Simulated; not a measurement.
# CaSb2: response properties

The task, for CaSb2: tighten the relaxation for response calculations, get the zone-centre modes, read the electric field gradients at the nuclei and compute the elastic constants.

Method: DFT LDA, scalar-relativistic, plane waves, PAW.

2 further runs of the same task are left out: 2 set aside as unsound or not needed.

## 1. Starting point

Symmetry: Cmcm, No. 63, orthorhombic system. Conventional cell: a = 4.533 Å, b = 16.495 Å, c = 4.205 Å, α = 90.00°, β = 90.00°, γ = 90.00°. Ca (site symmetry m2m) has 10 Sb at 3.16 to 3.55 Å as nearest neighbours. Sb (site symmetry m2m) is surrounded by 4 Sb at 3.10 Å and 4 Ca at 3.25 to 3.28 Å. Sb (site symmetry m2m) has 2 Sb at 2.94 Å and 4 Ca at 3.16 Å as nearest neighbours.

As a file:

```
Ca Sb
1.0
     4.53229    0.00000   -0.08380
     0.00000    4.20464    0.00000
    -2.11496    0.00000    8.28782
Ca Sb
2 4
Direct
  0.39685 0.25000 0.29390
  0.60315 0.75000 0.70610
  0.75566 0.25000 0.01153
  0.24434 0.75000 0.98847
  0.06227 0.25000 0.62469
  0.93773 0.75000 0.37531
```

It goes back to an entry of the Materials Project.

This cell was relaxed beforehand with the same method: volume 26.20 Å³/atom, gap on the mesh none (metal).

## 2. Relaxing to 0.001 eV/Å, with the smearing for a metal

Response runs need a geometry at rest under their own mesh and occupations; hence this stricter relaxation.

input.yaml

```yaml
crystal:
  lattice:
    - [4.5322936219, 0.0, -0.0838003475]
    - [0.0, 4.2046385281, 0.0]
    - [-2.1149590796, 0.0, 8.2878217705]
  atoms:
    - { symbol: Ca, position: [0.3968479478, 0.25, 0.2939049842] }
    - { symbol: Ca, position: [0.6031520522, 0.75, 0.7060950158] }
    - { symbol: Sb, position: [0.7556565167, 0.25, 0.011527156] }
    - { symbol: Sb, position: [0.2443434833, 0.75, 0.988472844] }
    - { symbol: Sb, position: [0.0622679191, 0.25, 0.6246924834] }
    - { symbol: Sb, position: [0.9377320809, 0.75, 0.3753075166] }
basis:
  ecutwfc: 420
kpoints:
  mp_grid: { grid: [8, 8, 6] }
hamiltonian:
  xc: lda
scf:
  occupations: { method: fermi_dirac, width: 0.15 }
output:
  forces: true
  stress: true
  eigenvalues: true
relax:
  adjacent_minimum: "off"
  f_tol: 0.001
  max_steps: 60
  cell: { stress_tol: 0.01 }
```

Started as:

```console
$ dft run input.yaml --threads 2 --pin off --max-ram 6144MiB --backend cpu --events-out ev --progress --plain --runs-dir out
```

Log:

```text
Warning: RAYON_NUM_THREADS=2 ignored (pool sized by the plan → 2); use --threads N
band count auto-derived: 49 (N_el = 80.0; filled up to band 40; 48 by the electrons, moments and atoms)
Engine: dft, x86_64-unknown-linux-gnu
Pseudopotentials: kind: paw
Pseudopotential: Ca, paw, valence charge 10, recommended cutoff 420 eV (normal), Ca.paw
Pseudopotential: Sb, paw, valence charge 15, recommended cutoff 420 eV (normal), Sb.paw
Functional definition: SPW92
  exchange = slater_x
  correlation = pw_c
Crystal: 6 atoms, lattice volume = 157.193 Å³
Basis set: ecut = 420 eV, 3099 PW (Γ)
Bands: 49, of which v1, the nominal top of the filled ones, is band 40 counted from 1 (39 counted from 0)
Symmetry: 4 space group operations
Space group: P21/m (ITA 11), of the structure as read, at distance tolerance 5.4e-5 Å
k-points: 130 of 384
Non-local potential: Ca, projectors of the file, l = 0: 3, l = 1: 2, l = 2: 2
Non-local potential: Sb, projectors of the file, l = 0: 2, l = 1: 2, l = 2: 2, l = 3: 2
PAW form: soft (Blöchl's): semilocal exchange-correlation on the pseudo side does not see the compensation charge
PAW frozen core: Ca, regenerated for the run's functional, and the local potential with it (the file was generated under x = pbe(κ = 0.804, μ = 0.2195149727645171), c = pbe(β = 0.06672455060314922))
PAW frozen core: Sb, regenerated for the run's functional, and the local potential with it (the file was generated under x = pbe(κ = 0.804, μ = 0.2195149727645171), c = pbe(β = 0.06672455060314922))
PAW one-centre angular grid: Ca, 110 points (default); XC on 64 Gauss nodes
PAW one-centre angular grid: Sb, 590 points (default); XC on 64 Gauss nodes
Initial density: superposition of atomic densities (neutral atoms: chi_scale 0, normalization atom), corrected by the library's trained network
Initial wavefunctions: pseudopotential atomic-orbital guess
Functional: x = slater, c = lda
SCF iter   1: F=—  HF=-28892.789952 eV  |F-HF|=—  |Δ(HF+E_count)|=         —  Δρ=6.89e-3  dr2=5.67e-2  ethr=1.77e-3  ⟨swp⟩=10.9  Hψ=30880  notcnv=0
preconditioner: auto → Kerker (q_TF=auto, 2.438 Å⁻¹)  [metal: Δε(μ)=0.005 eV  Ē_g=7.394 eV  σ=0.150 eV  W_gap=0.01  n_scr=44 (ndim 8)  ℏωp=14.5 eV  f_vac=0.000  D(μ)=1.77/eV (n_scr^D=2)]
SCF iter   2: F=—  HF=-28892.781254 eV  |F-HF|=—  |Δ(HF+E_count)|=   8.70e-3  Δρ=3.46e-3  dr2=1.87e-2  ethr=7.09e-5  ⟨swp⟩=1.8  Hψ=7881  notcnv=0
SCF iter   3: F=—  HF=-28892.777344 eV  |F-HF|=—  |Δ(HF+E_count)|=   3.91e-3  Δρ=5.21e-4  dr2=1.56e-3  ethr=2.34e-5  ⟨swp⟩=2.3  Hψ=8607  notcnv=0
SCF iter   4: F=—  HF=-28892.777089 eV  |F-HF|=—  |Δ(HF+E_count)|=   2.55e-4  Δρ=1.46e-4  dr2=8.87e-5  ethr=1.94e-6  ⟨swp⟩=2.0  Hψ=7498  notcnv=0
SCF iter   5: F=—  HF=-28892.777071 eV  |F-HF|=—  |Δ(HF+E_count)|=   1.78e-5  Δρ=5.57e-5  dr2=1.52e-5  ethr=1.11e-7  ⟨swp⟩=2.1  Hψ=8161  notcnv=0
SCF iter   6: F=—  HF=-28892.777068 eV  |F-HF|=—  |Δ(HF+E_count)|=   3.32e-6  Δρ=2.00e-5  dr2=1.75e-6  ethr=1.90e-8  ⟨swp⟩=3.0  Hψ=11737  notcnv=0
SCF iter   7: F=—  HF=-28892.777067 eV  |F-HF|=—  |Δ(HF+E_count)|=   4.13e-7  Δρ=5.51e-6  dr2=1.64e-7  ethr=2.19e-9  ⟨swp⟩=3.0  Hψ=11903  notcnv=0
SCF iter   8: F=-28892.777067 eV  HF=-28892.777067 eV  |F-HF|=9.66e-9  |Δ(HF+E_count)|=   3.70e-8  Δρ=1.74e-6  dr2=1.41e-8  ethr=1.25e-10  ⟨swp⟩=7.6  Hψ=24967  notcnv=0
SCF 1 converged in 8 iterations: F = -28892.777067 eV  dr2 = 1.41e-8
relax step   1: F+E_penalty+E_count = -28892.77706706 eV  Δ(F+E_penalty+E_count) = +0.000e0 eV  max|allowed force component| = 1.340e-2 eV/Å  Δτ_max = 0.0000 Å  P = +0.051 GPa  Ω = 157.193 Å³  (8 SCF iters, dr2 threshold 1.00e-7 eV, accepted)
Crystal: 6 atoms, lattice volume = 157.371 Å³
Basis set: ecut = 420 eV, 3083 PW (Γ)
Initial density: handed on by an earlier stage of this run
Initial wavefunctions: those handed on with the density
iter 1 solved again at ethr=2.94e-7 eV; its pass at ethr=3.10e-3 eV (dr2=2.35e-4 eV) is discarded
SCF iter   1: F=—  HF=-28892.777419 eV  |F-HF|=—  |Δ(HF+E_count)|=         —  Δρ=2.53e-4  dr2=2.34e-4  ethr=2.94e-7  ⟨swp⟩=3.0  Hψ=32401  notcnv=0
preconditioner: auto → Kerker (q_TF=auto, 2.437 Å⁻¹)  [metal: Δε(μ)=0.002 eV  Ē_g=7.348 eV  σ=0.150 eV  W_gap=0.00  n_scr=44 (ndim 8)  ℏωp=14.5 eV  f_vac=0.000  D(μ)=1.78/eV (n_scr^D=2)]
SCF iter   2: F=—  HF=-28892.777382 eV  |F-HF|=—  |Δ(HF+E_count)|=   3.67e-5  Δρ=1.42e-4  dr2=9.49e-5  ethr=2.93e-7  ⟨swp⟩=1.0  Hψ=6370  notcnv=0
SCF iter   3: F=—  HF=-28892.777361 eV  |F-HF|=—  |Δ(HF+E_count)|=   2.06e-5  Δρ=3.42e-5  dr2=1.13e-5  ethr=1.19e-7  ⟨swp⟩=2.0  Hψ=7173  notcnv=0
SCF iter   4: F=—  HF=-28892.777359 eV  |F-HF|=—  |Δ(HF+E_count)|=   2.58e-6  Δρ=1.63e-5  dr2=1.31e-6  ethr=1.42e-8  ⟨swp⟩=2.0  Hψ=7337  notcnv=0
SCF iter   5: F=—  HF=-28892.777359 eV  |F-HF|=—  |Δ(HF+E_count)|=   2.49e-7  Δρ=5.02e-6  dr2=9.62e-8  ethr=1.63e-9  ⟨swp⟩=3.0  Hψ=12174  notcnv=0
SCF iter   6: F=-28892.777359 eV  HF=-28892.777359 eV  |F-HF|=6.13e-9  |Δ(HF+E_count)|=   2.14e-8  Δρ=1.59e-6  dr2=9.23e-9  ethr=9.52e-11  ⟨swp⟩=6.2  Hψ=22918  notcnv=0
SCF 2 converged in 6 iterations: F = -28892.777359 eV  dr2 = 9.23e-9
relax step   2: F+E_penalty+E_count = -28892.77735851 eV  Δ(F+E_penalty+E_count) = -2.914e-4 eV  max|allowed force component| = 1.215e-2 eV/Å  Δτ_max = 0.0060 Å  P = -0.060 GPa  Ω = 157.371 Å³  energy of the carried Pulay correction = -3.123e-5 eV  (6 SCF iters, dr2 threshold 7.62e-8 eV, accepted)
Crystal: 6 atoms, lattice volume = 157.233 Å³
Basis set: ecut = 420 eV, 3067 PW (Γ)
iter 1 solved again at ethr=1.90e-7 eV; its pass at ethr=3.10e-3 eV (dr2=1.52e-4 eV) is discarded
SCF iter   1: F=—  HF=-28892.777493 eV  |F-HF|=—  |Δ(HF+E_count)|=         —  Δρ=1.33e-4  dr2=1.72e-4  ethr=1.90e-7  ⟨swp⟩=2.6  Hψ=29607  notcnv=0
preconditioner: auto → Kerker (q_TF=auto, 2.438 Å⁻¹)  [metal: Δε(μ)=0.004 eV  Ē_g=7.351 eV  σ=0.150 eV  W_gap=0.01  n_scr=44 (ndim 8)  ℏωp=14.5 eV  f_vac=0.000  D(μ)=1.78/eV (n_scr^D=2)]
SCF iter   2: F=—  HF=-28892.777482 eV  |F-HF|=—  |Δ(HF+E_count)|=   1.06e-5  Δρ=7.96e-5  dr2=8.11e-5  ethr=1.90e-7  ⟨swp⟩=1.0  Hψ=6371  notcnv=0
SCF iter   3: F=—  HF=-28892.777467 eV  |F-HF|=—  |Δ(HF+E_count)|=   1.54e-5  Δρ=2.49e-5  dr2=7.61e-6  ethr=1.01e-7  ⟨swp⟩=2.0  Hψ=6809  notcnv=0
SCF iter   4: F=—  HF=-28892.777459 eV  |F-HF|=—  |Δ(HF+E_count)|=   8.00e-6  Δρ=1.24e-5  dr2=5.21e-7  ethr=9.51e-9  ⟨swp⟩=2.0  Hψ=7127  notcnv=0
SCF iter   5: F=—  HF=-28892.777459 eV  |F-HF|=—  |Δ(HF+E_count)|=   1.05e-7  Δρ=3.30e-6  dr2=1.93e-8  ethr=6.51e-10  ⟨swp⟩=2.2  Hψ=8685  notcnv=0
SCF iter   6: F=-28892.777459 eV  HF=-28892.777459 eV  |F-HF|=1.14e-9  |Δ(HF+E_count)|=   6.89e-9  Δρ=1.12e-6  dr2=2.98e-9  ethr=1.74e-11  ⟨swp⟩=5.9  Hψ=23158  notcnv=0
SCF 3 converged in 6 iterations: F = -28892.777459 eV  dr2 = 2.98e-9
relax step   3: F+E_penalty+E_count = -28892.77745859 eV  Δ(F+E_penalty+E_count) = -1.001e-4 eV  max|allowed force component| = 2.958e-3 eV/Å  Δτ_max = 0.0020 Å  P = -0.012 GPa  Ω = 157.233 Å³  energy of the carried Pulay correction = -7.094e-6 eV  (6 SCF iters, dr2 threshold 1.39e-8 eV, accepted)
[... 11 lines left out ...]
relax step   4: F+E_penalty+E_count = -28892.77747416 eV  Δ(F+E_penalty+E_count) = -1.557e-5 eV  max|allowed force component| = 1.010e-3 eV/Å  Δτ_max = 0.0006 Å  P = +0.002 GPa  Ω = 157.182 Å³  energy of the carried Pulay correction = +1.841e-6 eV  (6 SCF iters, dr2 threshold 7.96e-10 eV, accepted)
[... 11 lines left out ...]
relax step   5: F+E_penalty+E_count = -28892.77747310 eV  Δ(F+E_penalty+E_count) = +1.064e-6 eV  max|allowed force component| = 4.629e-4 eV/Å  Δτ_max = 0.0004 Å  P = -0.003 GPa  Ω = 157.186 Å³  energy of the carried Pulay correction = +1.244e-6 eV  (7 SCF iters, dr2 threshold 6.37e-11 eV, accepted)
[... 9 lines left out ...]
relax step   6: F+E_penalty+E_count = -28892.77746822 eV  Δ(F+E_penalty+E_count) = +4.879e-6 eV  max|allowed force component| = 4.565e-4 eV/Å  Δτ_max = 0.0000 Å  P = -0.003 GPa  Ω = 157.186 Å³  stress off target by 1.02e-2 GPa  SCF on the basis re-selected at this cell (its energy is not comparable with the rows above)  (4 SCF iters)
[... 9 lines left out ...]
relax step   7: F+E_penalty+E_count = -28892.77747004 eV  Δ(F+E_penalty+E_count) = -1.822e-6 eV  max|allowed force component| = 5.485e-5 eV/Å  Δτ_max = 0.0002 Å  P = +0.000 GPa  Ω = 157.181 Å³  energy of the carried Pulay correction = +7.348e-7 eV  (5 SCF iters, dr2 threshold 2.61e-10 eV, accepted)
iter 1 solved again at ethr=5.10e-7 eV; its pass at ethr=3.10e-3 eV (dr2=4.08e-4 eV) is discarded
SCF iter   1: F=—  HF=-28892.777469 eV  |F-HF|=—  |Δ(HF+E_count)|=         —  Δρ=7.78e-7  dr2=4.24e-10  ethr=5.10e-7  ⟨swp⟩=3.0  Hψ=46027  notcnv=0
eigensolver tolerance schedule: the retry pair's looser diagonalisation over-reported the residual by 963332.44 of it (diagonalisation noise at an unbounded share of the residual, at the tolerance the schedule requests for it); recorded, not acted on — ethr = c·dr2/N_el stays at c = 1.0e-1
SCF iter   2: F=—  HF=-28892.777469 eV  |F-HF|=—  |Δ(HF+E_count)|=   4.03e-7  Δρ=3.59e-7  dr2=7.29e-11  ethr=1.00e-12  ⟨swp⟩=4.3  Hψ=19451  notcnv=0
SCF iter   3: F=—  HF=-28892.777469 eV  |F-HF|=—  |Δ(HF+E_count)|=  2.91e-11  Δρ=2.52e-7  dr2=4.11e-11  ethr=1.00e-12  ⟨swp⟩=1.0  Hψ=6370  notcnv=0
SCF iter   4: F=—  HF=-28892.777469 eV  |F-HF|=—  |Δ(HF+E_count)|=  3.64e-11  Δρ=3.86e-8  dr2=3.84e-12  ethr=1.00e-12  ⟨swp⟩=1.0  Hψ=6370  notcnv=0
SCF iter   5: F=-28892.777469 eV  HF=-28892.777469 eV  |F-HF|=3.64e-12  |Δ(HF+E_count)|=  7.28e-12  Δρ=1.20e-8  dr2=4.07e-13  ethr=1.00e-12  ⟨swp⟩=7.7  Hψ=26217  notcnv=0
SCF 8 converged in 5 iterations: F = -28892.777469 eV  dr2 = 4.07e-13
relax step   8: F+E_penalty+E_count = -28892.77746910 eV  Δ(F+E_penalty+E_count) = +9.441e-7 eV  max|allowed force component| = 5.485e-5 eV/Å  Δτ_max = 0.0000 Å  P = +0.000 GPa  Ω = 157.181 Å³  stress off target by 4.22e-4 GPa  SCF on the basis re-selected at this cell (its energy is not comparable with the rows above)  (5 SCF iters)
basis re-selected at this cell: Δ(F+E_penalty+E_count) = +9.441e-7 eV, ΔP = +0.000 GPa vs the last step (what re-selecting the basis moved, of the pressure what is left beyond the Pulay correction that the steps carried, after the strain that the cell walked since its last selection, with what the two solves' SCF thresholds leave and, on support functions, any second-order correction that the steps lacked; it is no measure of the basis error at this ecutwfc). This SCF's stress stands 4.22e-4 GPa from its target on what of the cell is left free (relax.cell.stress_tol is 1.00e-2 GPa) and its largest allowed force component is 5.48e-5 eV/Å (relax.f_tol is 1.00e-3 eV/Å): within both
SCF converged after 5 iterations
Free energy (F): -28892.777469 eV
Harris-Foulkes:  -28892.777469 eV  (|F-HF|=3.64e-12)
Internal energy: -28892.639743 eV  (E = F + TS)
E sigma→0 (E₀):  -28892.708606 eV
Entropy (-TS):   -0.137726 eV (-22.954 meV/atom)
Fermi energy:    10.547691 eV
--- Per-component energies (eV) ---
  E_band       = -847.420338
  E_kinetic    = 1397.342931
  E_local      = -7421.036564  (includes V_loc(G=0)·N_el)
  E_nonlocal   = 1600.690441
  E_hartree    = 3213.596954
  E_xc         = -826.894454
  E_vxc        = -735.868459  (∫ρ·V_xc dr)
  E_paw        = -19340.418393  (= ΣΔE_a)
  E_vpaw       = -2115.742579  (= ΣTr[D̂ρ^β])
  E_aug_tail   = -0.000019  (compensation charges beyond the density's cutoff)
  E_ewald      = -7518.722263
  E_core_change = 2.801626  (= ΣΔE_core)
  E_smearing   = -0.137726  (= −TS)
  E_closure    = -0.000000  (closes the sum)
  Σ components = -28892.777469   (vs F -28892.777469, Δ=0.00e0)
--- Forces (eV/Å), atoms counted from 1 ---
  atom   1  Ca    -0.00004675    -0.00000000    -0.00005293
  atom   2  Ca     0.00004675     0.00000000     0.00005293
  atom   3  Sb     0.00005485    -0.00000000     0.00001406
  atom   4  Sb    -0.00005485     0.00000000    -0.00001406
  atom   5  Sb     0.00001680     0.00000000    -0.00002356
  atom   6  Sb    -0.00001680    -0.00000000     0.00002356
  max |Σ_I F_I| component: 6.78e-21 eV/Å
--- Stress (GPa, compression-positive) ---
        0.000155      -0.000000       0.000344
       -0.000000       0.000355       0.000000
        0.000344       0.000000      -0.000021
  P = ⅓ Tr σ = 0.0002 GPa (0.002 kbar)
--- Band table (eV; the first three rows and the last of 130) ---
  k-point 0: bands = ["-30.0039", "-29.9995", "-18.4880", "-18.4263", "-18.3388", "-18.3360", "-18.2918", "-18.2880", "-18.2789", "-18.2657", "-18.2643", "-18.2524", "-18.2459", "-18.1879", "-18.1642", "-18.1519", "-18.1383", "-18.1354", "-18.1025", "-18.0971", "-18.0883", "-18.0472", "-11.3574", "-11.3297", "-11.3200", "-11.2938", "-11.2732", "-11.2557", "-1.4262", "-0.2986", "2.0080", "4.2893", "7.0490", "7.5194", "7.7153", "8.2547", "8.2606", "8.4469", "9.8945", "11.0097", "11.2545", "11.6902", "12.3118", "12.5000", "12.7319", "13.4651", "13.6075", "13.6513", "13.7546"]
  k-point 1: bands = ["-30.0039", "-29.9996", "-18.4881", "-18.4263", "-18.3388", "-18.3361", "-18.2917", "-18.2880", "-18.2788", "-18.2663", "-18.2637", "-18.2526", "-18.2459", "-18.1880", "-18.1641", "-18.1519", "-18.1385", "-18.1353", "-18.1024", "-18.0971", "-18.0883", "-18.0473", "-11.3555", "-11.3301", "-11.3196", "-11.2958", "-11.2729", "-11.2560", "-1.3766", "-0.4150", "2.1534", "4.2781", "6.9770", "7.0468", "7.7439", "8.2781", "8.3967", "8.7902", "9.9232", "10.9188", "11.1491", "11.7773", "12.4505", "12.5722", "12.8256", "13.4499", "13.4919", "13.6418", "13.7739"]
  k-point 2: bands = ["-30.0038", "-29.9996", "-18.4882", "-18.4262", "-18.3389", "-18.3362", "-18.2915", "-18.2879", "-18.2786", "-18.2669", "-18.2630", "-18.2529", "-18.2459", "-18.1881", "-18.1641", "-18.1518", "-18.1388", "-18.1353", "-18.1025", "-18.0970", "-18.0883", "-18.0473", "-11.3512", "-11.3310", "-11.3188", "-11.3002", "-11.2723", "-11.2567", "-1.2361", "-0.6714", "2.4500", "4.2455", "6.3626", "7.0424", "7.8164", "8.2831", "8.3141", "9.3471", "9.9744", "10.9438", "10.9691", "11.9716", "12.0942", "12.9644", "13.1052", "13.3050", "13.4241", "13.8082", "13.9429"]
  k-point 129: bands = ["-29.9989", "-29.9989", "-18.4054", "-18.4054", "-18.3767", "-18.3767", "-18.2956", "-18.2956", "-18.2528", "-18.2528", "-18.2450", "-18.2450", "-18.2034", "-18.2034", "-18.2019", "-18.2019", "-18.1516", "-18.1516", "-18.0952", "-18.0952", "-18.0592", "-18.0592", "-11.3478", "-11.3478", "-11.3297", "-11.3297", "-11.2911", "-11.2911", "1.0506", "1.0506", "1.5785", "1.5785", "5.3240", "5.3240", "6.9918", "6.9918", "7.7293", "7.7293", "8.9289", "8.9289", "12.0363", "12.0363", "13.1745", "13.1745", "13.9914", "13.9914", "14.7703", "14.7703", "14.9314"]
--- Relaxed structure (6 steps of the walk, 6 accepted, 2 SCFs on fresh bases) ---
  F+E_penalty+E_count = -28892.77746910 eV   max|allowed force component| = 5.485e-5 eV/Å   (the final SCF, on the basis selected at the relaxed cell)
  cell:  # Å, volume = 157.1810 Å³
    - [4.526424513881452, 7.834336323960058e-20, -0.08344752035850728]
    - [3.527520542860194e-20, 4.218909971363386, -2.0229979944044152e-18]
    - [-2.111908642319122, -4.005303267607835e-18, 8.269783488196495]
  atoms:
    - { symbol: Ca, position: [0.39716759978093996, 0.25000000000000006, 0.29437356415929705] }
    - { symbol: Ca, position: [0.6028324002190604, 0.7500000000000001, 0.7056264358407032] }
    - { symbol: Sb, position: [0.7554601309315151, 0.25000000000000006, 0.011012224390977182] }
    - { symbol: Sb, position: [0.24453986906848516, 0.7500000000000001, 0.9889877756090232] }
    - { symbol: Sb, position: [0.06248973401750027, 0.25000000000000006, 0.6249320746246606] }
    - { symbol: Sb, position: [0.9375102659825002, 0.7500000000000001, 0.37506792537533973] }
```

It took 7.9 min on 2 threads of Intel Xeon at 2.50GHz (Skylake/Cascade Lake), shared host; peak memory 0.93 GiB.

The steps of the relaxation:

```csv
step,E - E(step 1) (eV/cell),largest force component (eV/Å),pressure (GPa),volume (Å³)
1,0.0000,0.0134,0.05,157.19
2,-0.0003,0.0121,-0.06,157.37
3,-0.0004,0.0030,-0.01,157.23
4,-0.0004,0.0010,0.00,157.18
5,-0.0004,0.0005,0.00,157.19
6,-0.0004,0.0005,0.00,157.19
7,-0.0004,0.0001,0.00,157.18
8,-0.0004,0.0001,0.00,157.18
```

Step 1 is the start. Steps 6, 8 each repeat the geometry before them on a plane-wave basis chosen anew, so the energy can jump there without any move.

Lengths and angles in the start's conventional setting:

|  | before | after | change |
| --- | --- | --- | --- |
| a (Å) | 4.533 | 4.527 | -0.1 % |
| b (Å) | 16.495 | 16.459 | -0.2 % |
| c (Å) | 4.205 | 4.219 | +0.3 % |
| volume (Å³/atom) | 26.20 | 26.20 | 0.0 % |
| shortest distance (Å) | 2.941 | 2.946 | +0.2 % |
| space group (0.01 Å) | Cmcm | Cmcm | same |

(Part 1 of 3 ends here.)
